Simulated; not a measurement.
# CrAgO2: relaxation and properties, part 2 of 3

This session takes CrAgO2 and sets out to relax cell and atoms and compute bands, density of states and charges.

DFT PBE, scalar-relativistic, plane waves, PAW.

**6. Relaxation repeated from the new cell**

input.yaml reads:

```yaml
crystal:
  lattice:
    - [1.5084107389, 0.8708813462, 6.2350068793]
    - [-1.5084107389, 0.8708813462, 6.2350068793]
    - [0.0, -1.7417626922, 6.2350068793]
  atoms:
    - { symbol: Cr, position: [0.5, 0.5, 0.5], spin: 2.64 }
    - { symbol: Ag, position: [0.0, 0.0, 0.0] }
    - { symbol: O, position: [0.1137856655, 0.1137856655, 0.1137856655] }
    - { symbol: O, position: [0.8862143345, 0.8862143345, 0.8862143345] }
basis:
  ecutwfc: 420
kpoints:
  mp_grid: { grid: [12, 12, 12] }
hamiltonian:
  xc: pbe
scf:
  occupations: { method: gaussian, width: 0.02 }
output:
  forces: true
  stress: true
  eigenvalues: true
  populations: true
magnetization:
  spin_polarized: true
relax:
  adjacent_minimum: "off"
  f_tol: 0.005
  max_steps: 80
  cell: { stress_tol: 0.05 }
```

Started as:

```
$ dft run input.yaml --threads 1 --pin off --max-ram 2560MiB --backend cpu --events-out ev --progress --plain --runs-dir out
```

Standard output:

```text
Warning: RAYON_NUM_THREADS=1 ignored (pool sized by the plan → 1); use --threads N
basis.fft_grid_basis auto: the FFT boxes are laid along the combinations [[1, 0, -1], [0, 1, -1], [0, 0, 1]] of the cell's own vectors, 3.017, 3.017 and 6.474 Å long. The dense box has 24×24×45 points. Along the cell's own vectors, as sized, it would have 45×45×45, 3.52 times as many. Of the 12 symmetry operations that the crystal satisfies within crystal.symmetry.tolerance (time reversal apart; of a slab, those that keep its plane) the dense box along the cell's own vectors carries 12, and the one as laid loses 8 of those. basis.fft_grid_basis: typed keeps the cell's own vectors: state it where this run's energies or levels are differenced outside the engine with another run's, or held beside a run that keeps those vectors.
Engine: dft, x86_64-unknown-linux-gnu
Pseudopotentials: kind: paw
Pseudopotential: Cr, paw, valence charge 14, recommended cutoff 420 eV (normal), Cr.paw
Pseudopotential: Ag, paw, valence charge 19, recommended cutoff 420 eV (normal), Ag.paw
Pseudopotential: O, paw, valence charge 6, recommended cutoff 420 eV (normal), O.paw
Functional definition: PBE
  parameter kappa = 0.804
  parameter beta = 0.06672455060314922
  exchange = pbe_x(kappa = kappa, mu = beta*pi^2/3)
  correlation = pbe_c(beta = beta)
Crystal: 4 atoms, lattice volume = 49.144 Å³
Basis set: ecut = 420 eV, 927 PW (Γ), FFT grids on a1−a3, a2−a3, a3, exchange–correlation on 48×48×90 points (8 copies of the dense FFT grid, shifted against one another)
Bands: 29, of which v1, the nominal top of the filled ones, is band 23 counted from 1 (22 counted from 0)
Symmetry: 12 space group operations
Space group: R-3m (ITA 166), of the structure as read, at distance tolerance 3.7e-5 Å
Magnetic group: BNS 166.97 (UNI 1327), of the structure as read, at distance tolerance 3.7e-5 Å
k-points: 189 of 1728
Non-local potential: Cr, projectors of the file, l = 0: 3, l = 1: 2, l = 2: 3, l = 3: 1
Non-local potential: Ag, projectors of the file, l = 0: 3, l = 1: 2, l = 2: 2, l = 3: 1
Non-local potential: O, projectors of the file, l = 0: 2, l = 1: 2, l = 2: 1
PAW form: soft (Blöchl's): semilocal exchange-correlation on the pseudo side does not see the compensation charge
PAW one-centre angular grid: Cr, 590 points (default); XC on 64 Gauss nodes
PAW one-centre angular grid: Ag, 590 points (default); XC on 64 Gauss nodes
PAW one-centre angular grid: O, 110 points (default); XC on 64 Gauss nodes
Initial density: superposition of atomic densities (chi_scale 0.1, normalization cell, long waves kept (reshape's long-wave potential 0.60 eV rms))
Starting moments: Σ|m| = 2.64 μB on 1 of 4 sites
Initial wavefunctions: pseudopotential atomic-orbital guess
Functional: x = pbe(κ = 0.804, μ = 0.2195149727645171), c = pbe(β = 0.06672455060314922)
SCF iter   1: F=—  HF=-12103.864370 eV  |F-HF|=—  |Δ(HF+E_count)|=         —  Δρ=4.40e-2 (↑4.03e-2 ↓4.40e-2)  dr2=4.08e0  dr2_m=2.25e-1  M=2.600 μB ∫|m|=2.686 μB  β_m=0.30  ethr=3.10e-3  ⟨swp⟩=5.0  Hψ=38033  notcnv=0
Mixer restart at iter 1: flushing history
preconditioner: auto → Kerker (q_TF=auto, 2.689 Å⁻¹)  [metal: Δε(μ)=0.004 eV  Ē_g=10.532 eV  σ=0.020 eV  W_gap=0.10  n_scr=16 (ndim 8)  ℏωp=28.5 eV  f_vac=0.000  D(μ)=3.87/eV (n_scr^D=42)]
spin=Collinear: Kerker preconditioning applied to the charge; magnetization (m = ρ↑ − ρ↓) channel mixes plain (no charge-response kernel on spin).
SCF iter   2: F=—  HF=-12103.644725 eV  |F-HF|=—  |Δ(HF+E_count)|=   2.20e-1  Δρ=3.34e-2 (↑3.02e-2 ↓3.34e-2)  dr2=1.61e0  dr2_m=2.50e-1  M=2.843 μB ∫|m|=2.878 μB  β_m=0.59  ethr=3.10e-3  ⟨swp⟩=2.0  Hψ=16291  notcnv=0  defer=440
SCF iter   3: F=—  HF=-12103.590806 eV  |F-HF|=—  |Δ(HF+E_count)|=   5.39e-2  Δρ=1.06e-2 (↑8.85e-3 ↓1.06e-2)  dr2=3.05e-1  dr2_m=2.30e-2  M=2.994 μB ∫|m|=3.035 μB  β_m=0.65  ethr=3.10e-3  ⟨swp⟩=2.0  Hψ=14451  notcnv=0  defer=443
SCF iter   4: F=—  HF=-12103.558450 eV  |F-HF|=—  |Δ(HF+E_count)|=   3.24e-2  Δρ=4.24e-3 (↑4.24e-3 ↓3.70e-3)  dr2=7.67e-2  dr2_m=1.71e-3  M=3.000 μB ∫|m|=3.068 μB  β_m=0.83  ethr=6.79e-4  ⟨swp⟩=2.0  Hψ=15942  notcnv=0  defer=470
SCF iter   5: F=—  HF=-12103.558231 eV  |F-HF|=—  |Δ(HF+E_count)|=         —  Δρ=3.26e-3 (↑3.26e-3 ↓2.61e-3)  dr2=2.35e-2  dr2_m=6.10e-4  M=3.000 μB ∫|m|=3.070 μB  β_m=0.83  ethr=1.71e-4  ⟨swp⟩=2.8  Hψ=18772  notcnv=0  defer=470
Mixer restart at iter 5: flushing history
SCF iter   6: F=—  HF=-12103.554374 eV  |F-HF|=—  |Δ(HF+E_count)|=   3.86e-3  Δρ=2.78e-3 (↑2.78e-3 ↓1.75e-3)  dr2=1.53e-2  dr2_m=1.97e-4  M=3.000 μB ∫|m|=3.076 μB  β_m=0.72  ethr=5.21e-5  ⟨swp⟩=2.1  Hψ=20790  notcnv=0  defer=472
SCF iter   7: F=—  HF=-12103.552831 eV  |F-HF|=—  |Δ(HF+E_count)|=   1.54e-3  Δρ=9.02e-4 (↑8.33e-4 ↓9.02e-4)  dr2=6.13e-3  dr2_m=1.59e-5  M=3.000 μB ∫|m|=3.074 μB  β_m=0.86  ethr=3.41e-5  ⟨swp⟩=2.6  Hψ=18376  notcnv=0  defer=472
SCF iter   8: F=—  HF=-12103.551517 eV  |F-HF|=—  |Δ(HF+E_count)|=   1.31e-3  Δρ=3.27e-4 (↑3.27e-4 ↓2.96e-4)  dr2=7.70e-4  dr2_m=1.75e-6  M=3.000 μB ∫|m|=3.074 μB  β_m=0.87  ethr=1.36e-5  ⟨swp⟩=2.0  Hψ=13280  notcnv=0  defer=474
SCF iter   9: F=—  HF=-12103.551342 eV  |F-HF|=—  |Δ(HF+E_count)|=   1.75e-4  Δρ=1.03e-4 (↑9.70e-5 ↓1.03e-4)  dr2=3.55e-5  dr2_m=2.93e-7  M=3.000 μB ∫|m|=3.074 μB  β_m=0.79  ethr=1.71e-6  ⟨swp⟩=2.5  Hψ=17745  notcnv=0  defer=474
SCF iter  10: F=—  HF=-12103.551517 eV  |F-HF|=—  |Δ(HF+E_count)|=   1.75e-4  Δρ=5.91e-5 (↑5.91e-5 ↓4.30e-5)  dr2=2.54e-6  dr2_m=1.72e-7  M=3.000 μB ∫|m|=3.074 μB  β_m=0.90  ethr=7.88e-8  ⟨swp⟩=2.0  Hψ=15366  notcnv=0  defer=474
SCF iter  11: F=—  HF=-12103.551518 eV  |F-HF|=—  |Δ(HF+E_count)|=   1.30e-6  Δρ=1.68e-5 (↑8.63e-6 ↓1.68e-5)  dr2=2.50e-7  dr2_m=1.16e-8  M=3.000 μB ∫|m|=3.074 μB  β_m=0.89  ethr=5.66e-9  ⟨swp⟩=2.2  Hψ=17982  notcnv=0  defer=474
SCF iter  12: F=—  HF=-12103.551518 eV  |F-HF|=—  |Δ(HF+E_count)|=   3.33e-8  Δρ=5.73e-6 (↑5.73e-6 ↓2.89e-6)  dr2=2.79e-8  dr2_m=1.80e-9  M=3.000 μB ∫|m|=3.074 μB  β_m=0.95  ethr=5.56e-10  ⟨swp⟩=2.0  Hψ=16364  notcnv=0  defer=474
SCF iter  13: F=-12103.551518 eV  HF=-12103.551518 eV  |F-HF|=1.09e-8  |Δ(HF+E_count)|=   1.56e-8  Δρ=3.46e-6 (↑3.46e-6 ↓1.84e-6)  dr2=1.66e-8  dr2_m=5.11e-10  M=3.000 μB ∫|m|=3.074 μB  ethr=6.19e-11  ⟨swp⟩=7.4  Hψ=38538  notcnv=0
SCF 1 converged in 13 iterations: F = -12103.551518 eV  dr2 = 1.66e-8
relax step   1: F+E_penalty+E_count = -12103.55151797 eV  Δ(F+E_penalty+E_count) = +0.000e0 eV  max|allowed force component| = 8.183e-4 eV/Å  Δτ_max = 0.0000 Å  P = +0.019 GPa  Ω = 49.144 Å³  (13 SCF iters, dr2 threshold 1.00e-7 eV, accepted)
Initial density: handed on by an earlier stage of this run
Starting moments: Σ|m| = 2.64 μB on 1 of 4 sites; this step starts from the density that it was given
Initial wavefunctions: pseudopotential atomic-orbital guess (no wavefunctions were taken with the density)
iter 1 solved again at ethr=3.91e-8 eV; its pass at ethr=3.10e-3 eV (dr2=1.76e-5 eV) is discarded
SCF iter   1: F=—  HF=-12103.551522 eV  |F-HF|=—  |Δ(HF+E_count)|=         —  Δρ=2.65e-6 (↑2.65e-6 ↓1.75e-6)  dr2=8.50e-9  dr2_m=5.55e-10  M=3.000 μB ∫|m|=3.074 μB  β_m=0.65  ethr=3.91e-8  ⟨swp⟩=3.0  Hψ=68742  notcnv=0
preconditioner: auto → none  [insulator: Δε(μ)=0.399 eV  Ē_g=10.385 eV  σ=0.020 eV  W_gap=1.00  n_scr=16 (ndim 8)  ℏωp=28.5 eV  f_vac=0.016  D(μ)=0.00/eV (n_scr^D=0)  ε∞_Penn≈8.5]
SCF iter   2: F=—  HF=-12103.551518 eV  |F-HF|=—  |Δ(HF+E_count)|=   3.97e-6  Δρ=2.23e-6 (↑2.23e-6 ↓1.07e-6)  dr2=7.66e-9  dr2_m=2.39e-10  M=3.000 μB ∫|m|=3.074 μB  β_m=0.35  ethr=1.89e-11  ⟨swp⟩=2.0  Hψ=19109  notcnv=0
SCF iter   3: F=—  HF=-12103.551518 eV  |F-HF|=—  |Δ(HF+E_count)|=   1.92e-9  Δρ=6.05e-7 (↑5.52e-7 ↓6.05e-7)  dr2=6.05e-10  dr2_m=1.82e-11  M=3.000 μB ∫|m|=3.074 μB  β_m=0.43  ethr=1.70e-11  ⟨swp⟩=2.3  Hψ=16631  notcnv=0
SCF iter   4: F=—  HF=-12103.551518 eV  |F-HF|=—  |Δ(HF+E_count)|=  5.78e-10  Δρ=3.18e-7 (↑3.18e-7 ↓2.24e-7)  dr2=1.20e-10  dr2_m=5.26e-12  M=3.000 μB ∫|m|=3.074 μB  β_m=0.43  ethr=1.35e-12  ⟨swp⟩=2.0  Hψ=15378  notcnv=0
SCF iter   5: F=-12103.551518 eV  HF=-12103.551518 eV  |F-HF|=0.00e0  |Δ(HF+E_count)|=  1.11e-10  Δρ=7.56e-8 (↑5.45e-8 ↓7.56e-8)  dr2=4.57e-12  dr2_m=7.83e-13  M=3.000 μB ∫|m|=3.074 μB  ethr=1.00e-12  ⟨swp⟩=2.6  Hψ=36276  notcnv=0
SCF 2 converged in 5 iterations: F = -12103.551518 eV  dr2 = 4.57e-12
relax step   2: F+E_penalty+E_count = -12103.55151799 eV  Δ(F+E_penalty+E_count) = -1.136e-8 eV  max|allowed force component| = 8.008e-4 eV/Å  Δτ_max = 0.0000 Å  P = +0.019 GPa  Ω = 49.144 Å³  stress off target by 1.98e-2 GPa  SCF on the basis re-selected at this cell (its energy is not comparable with the rows above)  (5 SCF iters)
basis re-selected at this cell: Δ(F+E_penalty+E_count) = -1.136e-8 eV, ΔP = -0.000 GPa vs the last step (what re-selecting the basis moved, of the pressure what is left beyond the Pulay correction that the steps carried, after the strain that the cell walked since its last selection, with what the two solves' SCF thresholds leave and, on support functions, any second-order correction that the steps lacked; it is no measure of the basis error at this ecutwfc). This SCF's stress stands 1.98e-2 GPa from its target on what of the cell is left free (relax.cell.stress_tol is 5.00e-2 GPa) and its largest allowed force component is 8.01e-4 eV/Å (relax.f_tol is 5.00e-3 eV/Å): within both
SCF converged after 5 iterations
Magnetization: 3.0000 μB (24.0000 up, 21.0000 down)
Absolute magnetization: 3.0758 μB (∫|ρ↑−ρ↓|, with the PAW one-centre terms)
Spin contamination: 0.0204 ħ² per cell (⟨S²⟩ above its minimum at these occupations)
Per-site moments (μB) at R_I (Å): [(2.402962629267312, 0.8262505408539804), (0.018241770075473777, 0.8779498288583081), (0.0019172377293225765, 0.8262505408539804), (0.0019172377293227528, 0.8262505408539811)]
Free energy (F): -12103.551518 eV
Harris-Foulkes:  -12103.551518 eV  (|F-HF|=0.00e0)
Internal energy: -12103.551518 eV  (E = F + TS)
E sigma→0 (E₀):  -12103.551518 eV
Fermi energy:    12.607397 eV
--- Per-component energies (eV) ---
  E_band       = -529.445248
  E_kinetic    = 1216.108156
  E_local      = -4709.325301  (includes V_loc(G=0)·N_el)
  E_nonlocal   = 258.322749
  E_hartree    = 2013.091713
  E_xc         = -469.553995
  E_vxc        = -597.894713  (∫ρ·V_xc dr)
  E_paw        = -5414.461850  (= ΣΔE_a)
  E_vpaw       = -722.844998  (= ΣTr[D̂ρ^β])
  E_aug_tail   = 0.005453  (compensation charges beyond the density's cutoff)
  E_ewald      = -4997.738444
  E_smearing   = -0.000000  (= −TS)
  E_closure    = 0.000000  (closes the sum)
  Σ components = -12103.551518   (vs F -12103.551518, Δ=0.00e0)
--- Forces (eV/Å), atoms counted from 1 ---
  atom   1  Cr     0.00000000    -0.00000000    -0.00000000
  atom   2  Ag     0.00000000     0.00000000     0.00000000
  atom   3  O      0.00000000     0.00000000     0.00080079
  atom   4  O     -0.00000000    -0.00000000    -0.00080079
  max |Σ_I F_I| component: 4.63e-18 eV/Å
--- Stress (GPa, compression-positive) ---
        0.018515       0.000000       0.000000
        0.000000       0.018515       0.000000
        0.000000       0.000000       0.019802
  P = ⅓ Tr σ = 0.0189 GPa (0.189 kbar)
--- Band table (eV; the first three rows and the last of 378) ---
  k-point 0 ↑: bands = ["-79.3308", "-60.4770", "-42.8430", "-42.7753", "-42.7753", "-31.8229", "-31.7602", "-31.7602", "-7.3977", "-5.8854", "4.7045", "6.7942", "6.8136", "6.8136", "8.0947", "8.0947", "8.7421", "9.0246", "9.0246", "9.8988", "9.8988", "11.3082", "11.3082", "11.4654", "13.6093", "15.4060", "15.4060", "17.8956", "20.2692"]
  k-point 1 ↑: bands = ["-79.3304", "-60.4759", "-42.8425", "-42.7802", "-42.7765", "-31.8210", "-31.7710", "-31.7625", "-7.3311", "-5.8960", "4.7879", "6.6387", "6.8604", "6.9190", "8.0515", "8.1719", "8.8698", "9.0056", "9.0157", "9.5130", "9.7181", "11.4269", "11.4803", "11.5078", "13.7064", "15.1867", "15.3659", "18.2067", "20.4743"]
  k-point 2 ↑: bands = ["-79.3293", "-60.4728", "-42.8410", "-42.7938", "-42.7800", "-31.8160", "-31.8004", "-31.7690", "-7.1448", "-5.9262", "5.0166", "6.3131", "6.9883", "7.2113", "7.9651", "8.3876", "8.5571", "8.9008", "8.9035", "9.3491", "9.4360", "11.5649", "11.6390", "11.7817", "13.8661", "14.8155", "15.2749", "18.9178", "21.0371"]
  k-point 188 ↓: bands = ["-79.3180", "-57.5130", "-42.8255", "-42.7635", "-42.7635", "-28.8870", "-28.8870", "-28.8495", "-7.2253", "-5.9925", "6.2265", "6.7596", "7.0350", "7.4658", "7.4658", "8.1187", "8.1187", "8.4707", "8.4707", "10.4340", "10.4340", "14.3922", "14.3922", "14.4187", "15.2416", "16.6198", "16.6198", "17.0080", "21.2905"]
--- Relaxed structure (1 steps of the walk, 1 accepted, 1 SCFs on fresh bases) ---
  F+E_penalty+E_count = -12103.55151799 eV   max|allowed force component| = 8.008e-4 eV/Å   (the final SCF, on the basis selected at the relaxed cell)
  cell:  # Å, volume = 49.1436 Å³
    - [1.5084107388834562, 0.8708813461762179, 6.235006879295344]
    - [-1.5084107388834562, 0.8708813461762179, 6.235006879295344]
    - [0.0, -1.7417626922524367, 6.235006879309312]
  atoms:
    - { symbol: Cr, position: [0.4999999999999999, 0.4999999999999999, 0.49999999999999994] }
    - { symbol: Ag, position: [0.0, 0.0, 0.0] }
    - { symbol: O, position: [0.11378566549999998, 0.11378566549999998, 0.11378566549999998] }
    - { symbol: O, position: [0.8862143344999999, 0.8862143344999999, 0.8862143344999999] }
--- Löwdin populations: 4 sites ---
  site symbol       q [e]    m [muB]
     0     Cr     12.7852     2.8390
     1     Ag     18.4799     0.0808
     2      O      6.7743     0.0142
     3      O      6.7743     0.0142
  spilling = 0.004141 (of n_electrons = 45.000000)
```

Run time: 69 s. Hardware: 1 thread of Intel Xeon Platinum 8259CL at 2.50GHz (Skylake/Cascade Lake), shared host; peak memory 0.73 GiB.

Relaxation path:

| step | E - E(step 1) (eV/cell) | largest force component (eV/Å) | pressure (GPa) | volume (Å³) |
| --- | --- | --- | --- | --- |
| 1 | 0.0000 | 0.0008 | 0.02 | 49.14 |
| 2 | 0.0000 | 0.0008 | 0.02 | 49.14 |

Step 1 is the start. Step 2 repeats the geometry before it on a plane-wave basis chosen anew for that cell, so its energy need not be comparable with the rows above.

Lengths and angles in the start's conventional setting:

|  | before | after | change |
| --- | --- | --- | --- |
| a (Å) | 3.017 | 3.017 | 0.0 % |
| b (Å) | 3.017 | 3.017 | 0.0 % |
| c (Å) | 18.705 | 18.705 | 0.0 % |
| volume (Å³/atom) | 12.29 | 12.29 | 0.0 % |
| shortest distance (Å) | 2.003 | 2.003 | 0.0 % |
| space group (0.01 Å) | R-3m | R-3m | same |

The run keeps the 12 symmetry operations of the start, so it could not have lowered the symmetry.

Site by site:

```csv
atom,moment in the atom's sphere (μB),Löwdin electrons
Cr1,2.40,12.79
Ag2,0.02,18.48
O3,0.00,6.77
O4,0.00,6.77
```

The Löwdin counts miss 0.19 of the 45 electrons, which the atomic orbitals do not span, so they are no charges.

[end of part 2 of 3]
